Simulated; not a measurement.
**ZnSnSb2: a trial structure relaxed**

Aim: relax ZnSnSb2 from this start, structure listed in a database for this formula (I-42d, No. 122), and see where it ends.

Method: DFT PBEsol, scalar-relativistic, plane waves, PAW.

## (1) The system as given

The structure is tetragonal, space group I-42d (No. 122). Conventional cell: a = 6.312 Å, b = 6.312 Å, c = 12.686 Å, α = 90.00°, β = 90.00°, γ = 90.00°. Zn (site symmetry -4) has 4 Sb at 2.65 Å in its first shell of neighbours. Sn (site symmetry -4) has 4 Sb at 2.83 Å in its first shell of neighbours. Around Sb (site symmetry 2) lie 2 Zn at 2.65 Å and 2 Sn at 2.83 Å.

Structure file:

```
Zn Sn Sb
1.0
    -3.15618    3.15618    6.34308
     3.15618   -3.15618    6.34308
     3.15618    3.15618   -6.34308
Zn Sn Sb
2 2 4
Direct
  0.00000 0.00000 0.00000
  0.75000 0.25000 0.50000
  0.50000 0.50000 0.00000
  0.25000 0.75000 0.50000
  0.65082 0.62500 0.52582
  0.37500 0.90082 0.02582
  0.87500 0.34918 0.97418
  0.09918 0.12500 0.47418
```

## (2) Quick check of gap, pressure and forces

File input.yaml:

```yaml
crystal:
  lattice:
    - [-3.1561785708, 3.1561785708, 6.3430764021]
    - [3.1561785708, -3.1561785708, 6.3430764021]
    - [3.1561785708, 3.1561785708, -6.3430764021]
  atoms:
    - { symbol: Zn, position: [0.0, 0.0, 0.0] }
    - { symbol: Zn, position: [0.75, 0.25, 0.5] }
    - { symbol: Sn, position: [0.5, 0.5, 0.0] }
    - { symbol: Sn, position: [0.25, 0.75, 0.5] }
    - { symbol: Sb, position: [0.65081975, 0.625, 0.52581975] }
    - { symbol: Sb, position: [0.375, 0.90081975, 0.02581975] }
    - { symbol: Sb, position: [0.875, 0.34918025, 0.97418025] }
    - { symbol: Sb, position: [0.09918025, 0.125, 0.47418025] }
basis:
  ecutwfc: 420
kpoints:
  mp_grid: { grid: [4, 4, 4] }
hamiltonian:
  xc: pbesol
scf:
  occupations: { method: gaussian, width: 0.1 }
  lower_state_search: "off"
output:
  forces: true
  stress: true
  eigenvalues: true
```

The run is started by

```bash
> dft run input.yaml --threads 1 --pin off --max-ram 2560MiB --backend cpu --events-out ev --progress --plain --runs-dir out
```

Log (excerpt; [...] marks lines left out):

```text
Warning: RAYON_NUM_THREADS=1 ignored (pool sized by the plan → 1); use --threads N
[...]
Pseudopotentials: kind: paw
Pseudopotential: Zn, paw, valence charge 12, recommended cutoff 420 eV (normal), Zn.paw
Pseudopotential: Sn, paw, valence charge 14, recommended cutoff 420 eV (normal), Sn.paw
Pseudopotential: Sb, paw, valence charge 15, recommended cutoff 420 eV (normal), Sb.paw
Functional definition: PBEsol
[...]
Crystal: 8 atoms, lattice volume = 252.745 Å³
Basis set: ecut = 420 eV, 4941 PW (Γ), exchange–correlation on 108×108×108 points (8 copies of the dense FFT grid, shifted against one another)
Bands: 68, of which v1, the nominal top of the filled ones, is band 56 counted from 1 (55 counted from 0)
[...]
Entropy (-TS):   -0.003430 eV (-0.429 meV/atom)
Fermi energy:    7.419212 eV
[...]
--- Forces (eV/Å), atoms counted from 1 ---
  atom   1  Zn    -0.00000000    -0.00000000     0.00000000
  atom   2  Zn    -0.00000000     0.00000000     0.00000000
  atom   3  Sn    -0.00000000     0.00000000    -0.00000000
  atom   4  Sn    -0.00000000     0.00000000    -0.00000000
  atom   5  Sb     0.00000000     0.07386697    -0.00000000
  atom   6  Sb     0.07386697     0.00000000    -0.00000000
  atom   7  Sb    -0.07386697     0.00000000    -0.00000000
  atom   8  Sb     0.00000000    -0.07386697    -0.00000000
[...]
--- Stress (GPa, compression-positive) ---
       -0.730275       0.000000       0.000000
        0.000000      -0.730275      -0.000000
        0.000000       0.000000      -0.771170
  P = ⅓ Tr σ = -0.7439 GPa (-7.439 kbar)
--- Band table (eV; the first three rows and the last of 13) ---
[...]
```

It took 24 s on 1 thread of Arm Neoverse V1, shared host; peak memory 0.56 GiB.

Read-out: pressure -0.7 GPa, largest force 0.07 eV/Å, gap on this mesh none (metal). The gap decides the next run's mesh: 8×8×8 points.

[end of part 1 of 2]
